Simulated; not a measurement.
**SiC: W on a Si site**

What does W on a Si site do to the electrons of SiC? The defect is relaxed in a supercell and its densities are compared with the perfect crystal's.

Method: DFT PBE, scalar-relativistic, plane waves, PAW.

### Step 1. The starting structure

It takes space group F-43m (No. 216, cubic). The conventional cell has a = 4.358 Å, b = 4.358 Å, c = 4.358 Å, α = 90.00°, β = 90.00°, γ = 90.00°. Si (site symmetry -43m) has 4 C at 1.89 Å as nearest neighbours. Around C (site symmetry -43m) lie 4 Si at 1.89 Å.

As a file:

```cif
data_structure
_symmetry_space_group_name_H-M 'F-43m'
_symmetry_Int_Tables_number 216
_cell_length_a 4.3580
_cell_length_b 4.3580
_cell_length_c 4.3580
_cell_angle_alpha 90.000
_cell_angle_beta 90.000
_cell_angle_gamma 90.000
_cell_volume 82.77
loop_
_atom_site_label
_atom_site_type_symbol
_atom_site_symmetry_multiplicity
_atom_site_Wyckoff_symbol
_atom_site_fract_x
_atom_site_fract_y
_atom_site_fract_z
_atom_site_occupancy
Si1 Si 4 a 0.00000 0.00000 0.00000 1
C1 C 4 c 0.25000 0.75000 0.75000 1
```

The runs take a perfect supercell of 54 atoms; the defect goes to fractional position (0.000, 0.000, 0.000).

### Step 2. The perfect supercell

File input.yaml:

```yaml
crystal:
  lattice:
    - [0.0, 6.537, 6.537]
    - [6.537, 0.0, 6.537]
    - [6.537, 6.537, 0.0]
  atoms:
    - { symbol: Si, position: [0.0, 0.0, 0.0] }
    - { symbol: Si, position: [0.0, 0.0, 0.333333] }
    - { symbol: Si, position: [0.0, 0.0, 0.666667] }
    - { symbol: Si, position: [0.0, 0.333333, 0.0] }
    - { symbol: Si, position: [0.0, 0.333333, 0.333333] }
    - { symbol: Si, position: [0.0, 0.333333, 0.666667] }
    - { symbol: Si, position: [0.0, 0.666667, 0.0] }
    - { symbol: Si, position: [0.0, 0.666667, 0.333333] }
    - { symbol: Si, position: [0.0, 0.666667, 0.666667] }
    - { symbol: Si, position: [0.333333, 0.0, 0.0] }
    - { symbol: Si, position: [0.333333, 0.0, 0.333333] }
    - { symbol: Si, position: [0.333333, 0.0, 0.666667] }
    - { symbol: Si, position: [0.333333, 0.333333, 0.0] }
    - { symbol: Si, position: [0.333333, 0.333333, 0.333333] }
    - { symbol: Si, position: [0.333333, 0.333333, 0.666667] }
    - { symbol: Si, position: [0.333333, 0.666667, 0.0] }
    - { symbol: Si, position: [0.333333, 0.666667, 0.333333] }
    - { symbol: Si, position: [0.333333, 0.666667, 0.666667] }
    - { symbol: Si, position: [0.666667, 0.0, 0.0] }
    - { symbol: Si, position: [0.666667, 0.0, 0.333333] }
    - { symbol: Si, position: [0.666667, 0.0, 0.666667] }
    - { symbol: Si, position: [0.666667, 0.333333, 0.0] }
    - { symbol: Si, position: [0.666667, 0.333333, 0.333333] }
    - { symbol: Si, position: [0.666667, 0.333333, 0.666667] }
    - { symbol: Si, position: [0.666667, 0.666667, 0.0] }
    - { symbol: Si, position: [0.666667, 0.666667, 0.333333] }
    - { symbol: Si, position: [0.666667, 0.666667, 0.666667] }
    - { symbol: C, position: [0.083333, 0.083333, 0.083333] }
    - { symbol: C, position: [0.083333, 0.083333, 0.416667] }
    - { symbol: C, position: [0.083333, 0.083333, 0.75] }
    - { symbol: C, position: [0.083333, 0.416667, 0.083333] }
    - { symbol: C, position: [0.083333, 0.416667, 0.416667] }
    - { symbol: C, position: [0.083333, 0.416667, 0.75] }
    - { symbol: C, position: [0.083333, 0.75, 0.083333] }
    - { symbol: C, position: [0.083333, 0.75, 0.416667] }
    - { symbol: C, position: [0.083333, 0.75, 0.75] }
    - { symbol: C, position: [0.416667, 0.083333, 0.083333] }
    - { symbol: C, position: [0.416667, 0.083333, 0.416667] }
    - { symbol: C, position: [0.416667, 0.083333, 0.75] }
    - { symbol: C, position: [0.416667, 0.416667, 0.083333] }
    - { symbol: C, position: [0.416667, 0.416667, 0.416667] }
    - { symbol: C, position: [0.416667, 0.416667, 0.75] }
    - { symbol: C, position: [0.416667, 0.75, 0.083333] }
    - { symbol: C, position: [0.416667, 0.75, 0.416667] }
    - { symbol: C, position: [0.416667, 0.75, 0.75] }
    - { symbol: C, position: [0.75, 0.083333, 0.083333] }
    - { symbol: C, position: [0.75, 0.083333, 0.416667] }
    - { symbol: C, position: [0.75, 0.083333, 0.75] }
    - { symbol: C, position: [0.75, 0.416667, 0.083333] }
    - { symbol: C, position: [0.75, 0.416667, 0.416667] }
    - { symbol: C, position: [0.75, 0.416667, 0.75] }
    - { symbol: C, position: [0.75, 0.75, 0.083333] }
    - { symbol: C, position: [0.75, 0.75, 0.416667] }
    - { symbol: C, position: [0.75, 0.75, 0.75] }
basis:
  ecutwfc: 420
  fft_grid_basis: typed
kpoints:
  mp_grid: { grid: [2, 2, 2] }
hamiltonian:
  xc: pbe
  pseudopotentials: { kind: paw }
scf:
  occupations: { method: gaussian, width: 0.05 }
output:
  forces: true
  stress: false
  eigenvalues: true
  bader: false
  write_density: true
  volumetric_format: npy
```

Run with:

```console
> dft run input.yaml --threads 4 --pin off --max-ram 10240MiB --backend cpu --events-out ev --progress --plain --runs-dir out
```

Log (excerpt; [...] marks lines left out):

```text
Warning: the atoms were moved onto the symmetric positions of the space group found under crystal.symmetry.tolerance 1.0e-5 (fractional; no operation is sought that the atoms, as they stand in a round, miss by more than twice it, and no atom is moved by as much as it), and the run uses [...]
Warning: RAYON_NUM_THREADS=4 ignored (pool sized by the plan → 4); use --threads N
[...]
Pseudopotentials: kind: paw
Pseudopotential: Si, paw, valence charge 4, recommended cutoff 420 eV (normal), Si.paw
Pseudopotential: C, paw, valence charge 4, recommended cutoff 420 eV (normal), C.paw
Functional definition: PBE
[...]
Crystal: 54 atoms, lattice volume = 558.683 Å³
Basis set: ecut = 420 eV, 10969 PW (Γ), exchange–correlation on 128×128×128 points (8 copies of the dense FFT grid, shifted against one another)
[...]
k-points: 3 of 8
[...]
SCF iter   1: F=—  HF=-23952.952228 eV  |F-HF|=—  |Δ(HF+E_count)|=         —  Δρ=1.66e-3  dr2=1.30e-2  ethr=1.77e-3  ⟨swp⟩=6.0  Hψ=2235  notcnv=0  defer=33
[...]
SCF iter   6: F=-23952.955833 eV  HF=-23952.955833 eV  |F-HF|=8.69e-10  |Δ(HF+E_count)|=   3.89e-7  Δρ=7.86e-7  dr2=3.58e-9  ethr=4.63e-11  ⟨swp⟩=8.0  Hψ=1464  notcnv=0
[...]
SCF converged after 6 iterations
Free energy (F): -23952.955833 eV
[...]
E sigma→0 (E₀):  -23952.955833 eV
Fermi energy:    10.163860 eV
[...]
--- Forces (eV/Å), atoms counted from 1 ---
  atom   1  Si     0.00000000    -0.00000000     0.00000000
  atom   2  Si     0.00000000    -0.00000000     0.00000000
  atom   3  Si     0.00000000    -0.00000000     0.00000000
  atom   4  Si     0.00000000    -0.00000000     0.00000000
  atom   5  Si     0.00000000    -0.00000000     0.00000000
  atom   6  Si     0.00000000    -0.00000000    -0.00000000
  atom   7  Si     0.00000000    -0.00000000     0.00000000
  atom   8  Si     0.00000000    -0.00000000     0.00000000
[...]
--- Band table (eV) ---
[...]
```

Run time: 6.3 s. Hardware: 4 threads of Arm Neoverse N1, shared host; peak memory 1.7 GiB.

### Step 3. Relaxing the defect cell


File input.yaml:

```yaml
crystal:
  lattice:
    - [0.0, 6.537, 6.537]
    - [6.537, 0.0, 6.537]
    - [6.537, 6.537, 0.0]
  atoms:
    - { symbol: W, position: [-0.004695961, -0.0055128987, 0.0088036437], spin: 0.5 }
    - { symbol: Si, position: [-0.0025230708, 0.0029984863, 0.326943547] }
    - { symbol: Si, position: [0.0072725313, 0.0004219978, 0.6629920118] }
    - { symbol: Si, position: [-0.000474587, 0.3284143304, 0.0032876601] }
    - { symbol: Si, position: [0.0, 0.333333, 0.333333] }
    - { symbol: Si, position: [-0.0072532235, 0.3327486978, 0.6723857327] }
    - { symbol: Si, position: [-0.0013645457, 0.6656081757, -0.0025643963] }
    - { symbol: Si, position: [-0.0022518214, 0.6672336621, 0.3410032697] }
    - { symbol: Si, position: [0.0, 0.666667, 0.666667] }
    - { symbol: Si, position: [0.3261174559, 0.0047567267, 0.0045047737] }
    - { symbol: Si, position: [0.333333, 0.0, 0.333333] }
    - { symbol: Si, position: [0.3391277211, -0.0058566598, 0.6713254787] }
    - { symbol: Si, position: [0.333333, 0.333333, 0.0] }
    - { symbol: Si, position: [0.333333, 0.333333, 0.333333] }
    - { symbol: Si, position: [0.333333, 0.333333, 0.666667] }
    - { symbol: Si, position: [0.3279965168, 0.6663335279, 0.0080280193] }
    - { symbol: Si, position: [0.333333, 0.666667, 0.333333] }
    - { symbol: Si, position: [0.333333, 0.666667, 0.666667] }
    - { symbol: Si, position: [0.6662675465, 0.0012466155, 0.0046543257] }
    - { symbol: Si, position: [0.6640806831, 0.0011295527, 0.3335845138] }
    - { symbol: Si, position: [0.666667, 0.0, 0.666667] }
    - { symbol: Si, position: [0.665324789, 0.3333044959, 0.0017840288] }
    - { symbol: Si, position: [0.666667, 0.333333, 0.333333] }
    - { symbol: Si, position: [0.666667, 0.333333, 0.666667] }
    - { symbol: Si, position: [0.666667, 0.666667, 0.0] }
    - { symbol: Si, position: [0.666667, 0.666667, 0.333333] }
    - { symbol: Si, position: [0.666667, 0.666667, 0.666667] }
    - { symbol: C, position: [0.0817196917, 0.0852579179, 0.0831863631], spin: 0.5 }
    - { symbol: C, position: [0.083333, 0.083333, 0.416667] }
    - { symbol: C, position: [0.084811867, 0.088310442, 0.7461339559], spin: 0.5 }
    - { symbol: C, position: [0.083333, 0.416667, 0.083333] }
    - { symbol: C, position: [0.083333, 0.416667, 0.416667] }
    - { symbol: C, position: [0.083333, 0.416667, 0.75] }
    - { symbol: C, position: [0.0812363269, 0.7524124315, 0.0841495436], spin: 0.5 }
    - { symbol: C, position: [0.083333, 0.75, 0.416667] }
    - { symbol: C, position: [0.083333, 0.75, 0.75] }
    - { symbol: C, position: [0.416667, 0.083333, 0.083333] }
    - { symbol: C, position: [0.416667, 0.083333, 0.416667] }
    - { symbol: C, position: [0.416667, 0.083333, 0.75] }
    - { symbol: C, position: [0.416667, 0.416667, 0.083333] }
    - { symbol: C, position: [0.416667, 0.416667, 0.416667] }
    - { symbol: C, position: [0.416667, 0.416667, 0.75] }
    - { symbol: C, position: [0.416667, 0.75, 0.083333] }
    - { symbol: C, position: [0.416667, 0.75, 0.416667] }
    - { symbol: C, position: [0.416667, 0.75, 0.75] }
    - { symbol: C, position: [0.7511736793, 0.07789001, 0.0874345152], spin: 0.5 }
    - { symbol: C, position: [0.75, 0.083333, 0.416667] }
    - { symbol: C, position: [0.75, 0.083333, 0.75] }
    - { symbol: C, position: [0.75, 0.416667, 0.083333] }
    - { symbol: C, position: [0.75, 0.416667, 0.416667] }
    - { symbol: C, position: [0.75, 0.416667, 0.75] }
    - { symbol: C, position: [0.75, 0.75, 0.083333] }
    - { symbol: C, position: [0.75, 0.75, 0.416667] }
    - { symbol: C, position: [0.75, 0.75, 0.75] }
magnetization:
  spin_polarized: true
basis:
  ecutwfc: 420
  fft_grid_basis: typed
kpoints:
  mp_grid: { grid: [2, 2, 2] }
hamiltonian:
  xc: pbe
  pseudopotentials: { kind: paw }
scf:
  occupations: { method: gaussian, width: 0.05 }
output:
  forces: true
  stress: false
  eigenvalues: false
  bader: false
  write_density: false
  volumetric_format: npy
  populations: true
relax:
  adjacent_minimum: "off"
  max_steps: 30
  f_tol: 0.05
```

Run with:

```console
> dft run input.yaml --threads 4 --pin off --max-ram 10240MiB --backend cpu --events-out ev --progress --plain --runs-dir out
```

Log:

```text
settings of this run that can trade accuracy for cost: output.eigenvalues: false. Do not mix this run's numbers with those of runs without the same settings; the input reference describes each key
Warning: RAYON_NUM_THREADS=4 ignored (pool sized by the plan → 4); use --threads N
Engine: dft, aarch64-unknown-linux-gnu
[... 1 set-up line as earlier in the session ...]
Pseudopotential: W, paw, valence charge 14, recommended cutoff 420 eV (normal), W.paw
[... 3 set-up lines as earlier in the session ...]
  parameter kappa = 0.804
  parameter beta = 0.06672455060314922
  exchange = pbe_x(kappa = kappa, mu = beta*pi^2/3)
  correlation = pbe_c(beta = beta)
Crystal: 54 atoms, lattice volume = 558.683 Å³
Basis set: ecut = 420 eV, 10969 PW (Γ), exchange–correlation on 128×128×128 points (8 copies of the dense FFT grid, shifted against one another)
Bands: 169, of which v1, the nominal top of the filled ones, is band 113 counted from 1 (112 counted from 0)
Symmetry: 1 space group operations
Space group: P1 (ITA 1), of the structure as read, at distance tolerance 8.2e-5 Å
Magnetic group: BNS 1.1 (UNI 1), of the structure as read, at distance tolerance 8.2e-5 Å
k-points: 8
Non-local potential: W, projectors of the file, l = 0: 3, l = 1: 2, l = 2: 2, l = 3: 1
Non-local potential: Si, projectors of the file, l = 0: 2, l = 1: 2, l = 2: 2
Non-local potential: C, projectors of the file, l = 0: 2, l = 1: 2, l = 2: 1
PAW form: soft (Blöchl's): semilocal exchange-correlation on the pseudo side does not see the compensation charge
PAW one-centre angular grid: W, 590 points (default); XC on 64 Gauss nodes
PAW one-centre angular grid: Si, 110 points (default); XC on 64 Gauss nodes
PAW one-centre angular grid: C, 110 points (default); XC on 64 Gauss nodes
Initial density: superposition of atomic densities (chi_scale 0.1, normalization cell)
Starting moments: Σ|m| = 2.5 μB on 5 of 54 sites
Initial wavefunctions: pseudopotential atomic-orbital guess
Functional: x = pbe(κ = 0.804, μ = 0.2195149727645171), c = pbe(β = 0.06672455060314922)
SCF iter   1: F=—  HF=-33705.519823 eV  |F-HF|=—  |Δ(HF+E_count)|=         —  Δρ=7.50e-2 (↑7.28e-2 ↓7.50e-2)  dr2=1.51e2  dr2_m=2.40e-1  M=0.794 μB ∫|m|=0.850 μB  β_m=0.30  ethr=3.10e-3  ⟨swp⟩=6.0  Hψ=12150  notcnv=0  defer=268
Mixer restart at iter 1: flushing history
preconditioner: auto → Kerker (q_TF=auto, 2.346 Å⁻¹)  [metal: Δε(μ)=0.043 eV  Ē_g=12.628 eV  σ=0.050 eV  W_gap=0.39  n_scr=112 (ndim 8)  ℏωp=23.2 eV  f_vac=0.000  D(μ)=9.82/eV (n_scr^D=58)]
spin=Collinear: Kerker preconditioning applied to the charge; magnetization (m = ρ↑ − ρ↓) channel mixes plain (no charge-response kernel on spin).
SCF iter   2: F=—  HF=-33694.244238 eV  |F-HF|=—  |Δ(HF+E_count)|=    1.13e1  Δρ=4.78e-2 (↑4.55e-2 ↓4.78e-2)  dr2=5.98e1  dr2_m=1.33e-1  M=0.776 μB ∫|m|=0.821 μB  β_m=0.54  ethr=3.10e-3  ⟨swp⟩=2.0  Hψ=4907  notcnv=0  defer=793
SCF iter   3: F=—  HF=-33695.992361 eV  |F-HF|=—  |Δ(HF+E_count)|=    1.75e0  Δρ=1.18e-2 (↑1.11e-2 ↓1.18e-2)  dr2=2.47e0  dr2_m=1.05e-2  M=0.785 μB ∫|m|=0.803 μB  β_m=0.77  ethr=3.10e-3  ⟨swp⟩=3.0  Hψ=4950  notcnv=0  defer=796
SCF iter   4: F=—  HF=-33696.057166 eV  |F-HF|=—  |Δ(HF+E_count)|=   6.48e-2  Δρ=2.51e-3 (↑2.51e-3 ↓2.24e-3)  dr2=1.50e-1  dr2_m=1.33e-3  M=0.900 μB ∫|m|=0.928 μB  β_m=0.89  ethr=1.09e-3  ⟨swp⟩=2.4  Hψ=4109  notcnv=0  defer=796
SCF iter   5: F=—  HF=-33696.130366 eV  |F-HF|=—  |Δ(HF+E_count)|=         —  Δρ=1.60e-3 (↑1.51e-3 ↓1.60e-3)  dr2=6.71e-3  dr2_m=1.06e-2  M=1.242 μB ∫|m|=1.289 μB  β_m=0.89  ethr=6.62e-5  ⟨swp⟩=2.0  Hψ=3984  notcnv=0  defer=796
Mixer restart at iter 5: flushing history
SCF iter   6: F=—  HF=-33696.136248 eV  |F-HF|=—  |Δ(HF+E_count)|=   5.88e-3  Δρ=4.52e-4 (↑4.05e-4 ↓4.52e-4)  dr2=1.50e-3  dr2_m=6.69e-4  M=1.250 μB ∫|m|=1.320 μB  β_m=0.94  ethr=2.97e-6  ⟨swp⟩=2.0  Hψ=4560  notcnv=0  defer=796
[... 120 lines left out ...]
    - { symbol: Si, position: [0.666260985281139, 0.66658744096316, 0.6673154631506514] }
    - { symbol: C, position: [0.08795813077087819, 0.08824011538927357, 0.08877845851393497] }
    - { symbol: C, position: [0.08328922246674753, 0.08364430132357459, 0.4169627120502534] }
    - { symbol: C, position: [0.08768107367421495, 0.0881680585119413, 0.7362480235679381] }
    - { symbol: C, position: [0.08331614492772457, 0.4164103332532577, 0.08446640629499044] }
    - { symbol: C, position: [0.08313502305329104, 0.4164675397621387, 0.4168091353248433] }
    - { symbol: C, position: [0.08299924563199898, 0.41690547436277237, 0.7504924462980309] }
    - { symbol: C, position: [0.08777819657610397, 0.7355159735670938, 0.08869753406285885] }
    - { symbol: C, position: [0.08300515143708448, 0.7498408780837234, 0.41767862148210566] }
    - { symbol: C, position: [0.08310173918273184, 0.7496750974141162, 0.7503909383684599] }
    - { symbol: C, position: [0.4158569549857676, 0.08358135598775565, 0.08459848575587978] }
    - { symbol: C, position: [0.4156290525973906, 0.08348337677345141, 0.41723159155044387] }
    - { symbol: C, position: [0.4166118822278365, 0.08333683141764028, 0.7505135254404833] }
    - { symbol: C, position: [0.4159868824581443, 0.4159314013649017, 0.08452051017416767] }
    - { symbol: C, position: [0.4161743893017708, 0.4166380713801689, 0.41730872235897504] }
    - { symbol: C, position: [0.4162770760916666, 0.4165689029975906, 0.7508430560954631] }
    - { symbol: C, position: [0.4165103236543309, 0.749743702106537, 0.08416989212398518] }
    - { symbol: C, position: [0.41620084007320696, 0.7500388149731341, 0.41736200908667] }
    - { symbol: C, position: [0.4165778332544128, 0.7494663302492632, 0.7507478651143379] }
    - { symbol: C, position: [0.7349545739856974, 0.08802509451625873, 0.08881620169638327] }
    - { symbol: C, position: [0.7492636516381094, 0.08341649341613944, 0.4176673701597338] }
    - { symbol: C, position: [0.7493850928113512, 0.08336769143551159, 0.7503240571944789] }
    - { symbol: C, position: [0.7495128504671364, 0.41682750074439284, 0.08411726124341434] }
    - { symbol: C, position: [0.7496475936033706, 0.4166439195269181, 0.41724160885366857] }
    - { symbol: C, position: [0.7494370188859286, 0.4168433870717497, 0.7503968383399487] }
    - { symbol: C, position: [0.7492225566617944, 0.7498580813239396, 0.08399058109334889] }
    - { symbol: C, position: [0.7491982969939083, 0.749905769432409, 0.41768436455270286] }
    - { symbol: C, position: [0.7495845514032594, 0.7498663257163393, 0.7506464180789831] }
--- Löwdin populations: 54 sites ---
  site symbol       q [e]    m [muB]
     0      W     12.9412     0.9773
     1     Si      2.9586     0.0197
     2     Si      2.9585     0.0198
     3     Si      2.9585     0.0195
     4     Si      2.9393     0.0028
     5     Si      2.9587     0.0199
     6     Si      2.9585     0.0196
     7     Si      2.9592     0.0200
     8     Si      2.9479    -0.0003
     9     Si      2.9584     0.0197
    10     Si      2.9388     0.0028
    11     Si      2.9590     0.0199
    12     Si      2.9397     0.0028
    13     Si      2.9401     0.0028
    14     Si      2.9460     0.0000
    15     Si      2.9585     0.0195
    16     Si      2.9452     0.0000
    17     Si      2.9451     0.0000
    18     Si      2.9579     0.0196
    19     Si      2.9585     0.0199
    20     Si      2.9477    -0.0003
    21     Si      2.9590     0.0194
    22     Si      2.9453     0.0000
    23     Si      2.9453    -0.0000
    24     Si      2.9483    -0.0003
    25     Si      2.9453     0.0000
    26     Si      2.9480    -0.0003
    27      C      4.9037    -0.0115
    28      C      4.9761     0.0040
    29      C      4.9022    -0.0119
    30      C      4.9763     0.0043
    31      C      4.9764     0.0041
    32      C      4.9833     0.0007
    33      C      4.9019    -0.0116
    34      C      4.9831     0.0007
    35      C      4.9832     0.0008
    36      C      4.9766     0.0043
    37      C      4.9763     0.0041
    38      C      4.9833     0.0007
    39      C      4.9758     0.0042
    40      C      4.9805    -0.0001
    41      C      4.9801    -0.0001
    42      C      4.9827     0.0007
    43      C      4.9803    -0.0001
    44      C      4.9830     0.0008
    45      C      4.9030    -0.0116
    46      C      4.9833     0.0007
    47      C      4.9837     0.0007
    48      C      4.9825     0.0008
    49      C      4.9805    -0.0001
    50      C      4.9826     0.0008
    51      C      4.9831     0.0007
    52      C      4.9832     0.0007
    53      C      4.9828    -0.0003
  spilling = 0.009575 (of n_electrons = 226.000000)
settings of this run that can trade accuracy for cost: output.eigenvalues: false. Do not mix this run's numbers with those of runs without the same settings; the input reference describes each key
```

Wall time 4.1 min (4 threads of Arm Neoverse N1, shared host); peak memory 3 GiB.

| step | energy from step 1 (eV) | largest force component (eV/Å) |
| --- | --- | --- |
| 1 | 0.000 | 3.372 |
| 2 | -1.379 | 1.067 |
| 3 | -1.547 | 0.038 |
| 4 | -1.547 | 0.038 |

(Part 1 of 3 ends here.)
